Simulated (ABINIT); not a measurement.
Runs of ABINIT 10.8.3 (patched build) on TeAs. Symmetry: Fm-3m, No. 225, cubic system. Conventional cell: a = 5.935 Å, b = 5.935 Å, c = 5.935 Å, α = 90.00°, β = 90.00°, γ = 90.00°. Te (site symmetry m-3m) is surrounded by 6 As at 2.97 Å. As (site symmetry m-3m) is surrounded by 6 Te at 2.97 Å. The cell comes from a database or a generator and needn't be the stable form of this composition.

| task | level | potentials or basis | cell | k mesh | cutoff (eV) | cell freedom (optcell) | optimiser (ionmov) | cutoff smearing ecutsm (Ha) | force stop (Ha/bohr) | bands in the sums | gap on the mesh (eV) | pressure (GPa) | relaxed volume (Å³/atom) |
| --- | --- | --- | --- | --- | --- | --- | --- | --- | --- | --- | --- | --- | --- |
| relaxation of cell and atoms | PBEsol | PseudoDojo NC SR PBEsol v0.4.1 standard | relaxed | 6 × 6 × 6 | 1143 | 2 | 2 | 0.5 | 2e-05 | - | none | 0.0 | (a) |
| relaxation of cell and atoms | LDA | PseudoDojo NC SR LDA v0.4.1 standard | relaxed | 6 × 6 × 6 | 1088 | 2 | 2 | 0.5 | 2e-05 | - | none | 0.0 | 24.36 |
| single point | LDA | PseudoDojo NC SR LDA v0.4.1 standard | as given | 6 × 6 × 6 | 1088 | - | - | - | - | - | none | -4.8 | - |
| optical spectrum | LDA | PseudoDojo NC SR LDA v0.4.1 standard | as given | 6 × 6 × 6, with 4 shifts | 1088 | - | - | - | - | 24 | - | -3.8 | - |

Alike in all rows: no spin polarisation; smearing fermi-dirac 0.05 eV.

Problem. Fill in the values left out.

Solution. (a) 24.80.

Caveats: the intraband (Drude) term is left out (some runs); spectra need much finer meshes, so this one isn't converged (some runs).

A k mesh can miss the band edges, and the runs leave out spin-orbit coupling on As, Te.

A gap of «none» marks a metal or a gap under the smearing width.

Not every run made on this cell is shown here.

Time and hardware: 4 timed runs behind this (inputs of 2 atoms) took 30 s to 3.3 min of wall time each, on 1 to 4 threads or MPI ranks of Arm Neoverse V1 or Intel Xeon 6975P-C (Granite Rapids). For example: LDA single point, 30 s on one thread; LDA cell relaxation, 78 s on 4 MPI ranks; PBEsol cell relaxation, 85 s on 4 MPI ranks. This isn't a like-for-like benchmark. The hosts were shared, so the times are rough.
